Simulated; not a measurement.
## Molecular dynamics of KHCO3

input.yaml

```yaml
accuracy: low
crystal:
  lattice:
    - [-1.711403, 3.164662, 5.837988]
    - [3.06533, -2.225929, 5.837988]
    - [3.808469, 5.390591, 0.0]
  atoms:
    - { symbol: K, position: [0.4292, 0.2688, 0.4382] }
    - { symbol: K, position: [0.0708, 0.2312, 0.0618] }
    - { symbol: H, position: [0.37595, 0.54045, 0.91855] }
    - { symbol: H, position: [0.12405, 0.95955, 0.58145] }
    - { symbol: C, position: [0.5525, 0.2146, 0.8737] }
    - { symbol: C, position: [0.9475, 0.2854, 0.6263] }
    - { symbol: O, position: [0.38345, 0.40815, 0.84485] }
    - { symbol: O, position: [0.11655, 0.09185, 0.65515] }
    - { symbol: O, position: [0.66295, 0.22605, 0.00295] }
    - { symbol: O, position: [0.83705, 0.27395, 0.49705] }
    - { symbol: O, position: [0.0817, 0.5452, 0.2758] }
    - { symbol: O, position: [0.4183, 0.9548, 0.2242] }
    - { symbol: K, position: [0.9292, 0.7688, 0.9382] }
    - { symbol: K, position: [0.5708, 0.7312, 0.5618] }
    - { symbol: H, position: [0.87595, 0.04045, 0.41855] }
    - { symbol: H, position: [0.62405, 0.45955, 0.08145] }
    - { symbol: C, position: [0.0525, 0.7146, 0.3737] }
    - { symbol: C, position: [0.4475, 0.7854, 0.1263] }
    - { symbol: O, position: [0.88345, 0.90815, 0.34485] }
    - { symbol: O, position: [0.61655, 0.59185, 0.15515] }
    - { symbol: O, position: [0.16295, 0.72605, 0.50295] }
    - { symbol: O, position: [0.33705, 0.77395, 0.99705] }
    - { symbol: O, position: [0.5817, 0.0452, 0.7758] }
    - { symbol: O, position: [0.9183, 0.4548, 0.7242] }
basis:
  ecutwfc: 420.0
kpoints:
  mp_grid: { grid: [2, 2, 2] }
hamiltonian:
  xc: pbe
  dispersion: d3bj
scf:
  occupations: { method: fermi_dirac, width: 0.05 }
  lower_state_search: "off"
md:
  timestep: 0.75
  n_steps: 70
  ensemble: nvt_langevin
  temperature: 900.0
  initial_velocities: maxwell_boltzmann
  seed: 595579
  friction: 0.005
```

Launched with:

```bash
$ dft run input.yaml --threads 1 --pin off --max-ram 3072MiB --backend cpu --events-out ev --progress --plain --runs-dir out
```

It starts from an unrelaxed structure (largest force component 0.62 eV/Å).

Output, in part (step lines):

```
md step     0: t =     0.00 fs  T =   862.5 K  F+E_penalty+E_count = -14036.84113987 eV  E_kin = 2.675682 eV  (8 SCF iters)
[... lines left out ...]
```

The steps, from the saved trajectory:

```tsv
time (fs)	T (K)	potential energy less start (eV)
0.0	862	0.000
1.5	806	0.181
3.0	741	0.463
4.5	682	0.710
6.0	613	0.903
7.5	592	1.010
9.0	592	1.079
10.5	596	1.047
12.0	567	1.047
13.5	527	1.152
15.0	537	1.166
16.5	557	1.043
18.0	590	0.884
19.5	661	0.729
21.0	709	0.657
22.5	697	0.741
24.0	565	0.953
25.5	525	1.192
27.0	486	1.361
28.5	462	1.429
30.0	443	1.411
31.5	459	1.393
33.0	462	1.451
34.5	455	1.554
36.0	431	1.600
37.5	440	1.550
39.0	473	1.450
40.5	515	1.381
42.0	517	1.419
43.5	488	1.547
45.0	463	1.600
46.5	495	1.536
48.0	537	1.474
49.5	546	1.506
51.0	500	1.634
52.5	463	1.760
```

The run went to its last step. The mean temperature of the second half is 46 % below the set value. A run of 0.052 ps of so small a system gives no equilibrium averages. Limits of this set-up: coarse k mesh, low accuracy level.

Mean squared displacements from the first frame to the last, about the centre of mass: K 0.07 Å², H 0.07 Å², C 0.06 Å², O 0.10 Å².

Last frame:

```xyz
24
Lattice="-1.7114 3.1647 5.8380 3.0653 -2.2259 5.8380 3.8085 5.3906 0.0000" Properties=species:S:1:pos:R:3
K 1.919 2.863 4.016
K 0.832 0.213 1.648
H 4.371 4.848 5.574
H 4.670 1.349 6.242
C 3.171 5.811 4.465
C 1.423 5.872 7.128
O 3.713 4.675 4.832
O 2.359 3.767 1.171
O -0.643 1.445 5.363
O 1.179 4.807 6.479
O 2.530 0.231 3.708
O 2.830 0.664 8.073
K 4.636 6.170 10.042
K 3.309 3.277 7.724
H 0.463 4.848 5.231
H 0.660 1.525 6.187
C 3.595 0.452 4.437
C 2.149 0.613 7.079
O 2.821 2.621 10.240
O 1.505 1.763 6.813
O 3.743 1.416 5.239
O 5.587 4.880 6.472
O 2.454 5.871 3.422
O 2.271 5.844 8.137
```

Run time: 9.3 min on 1 thread of Arm Neoverse V1, on a shared host, peak memory 0.64 GiB.
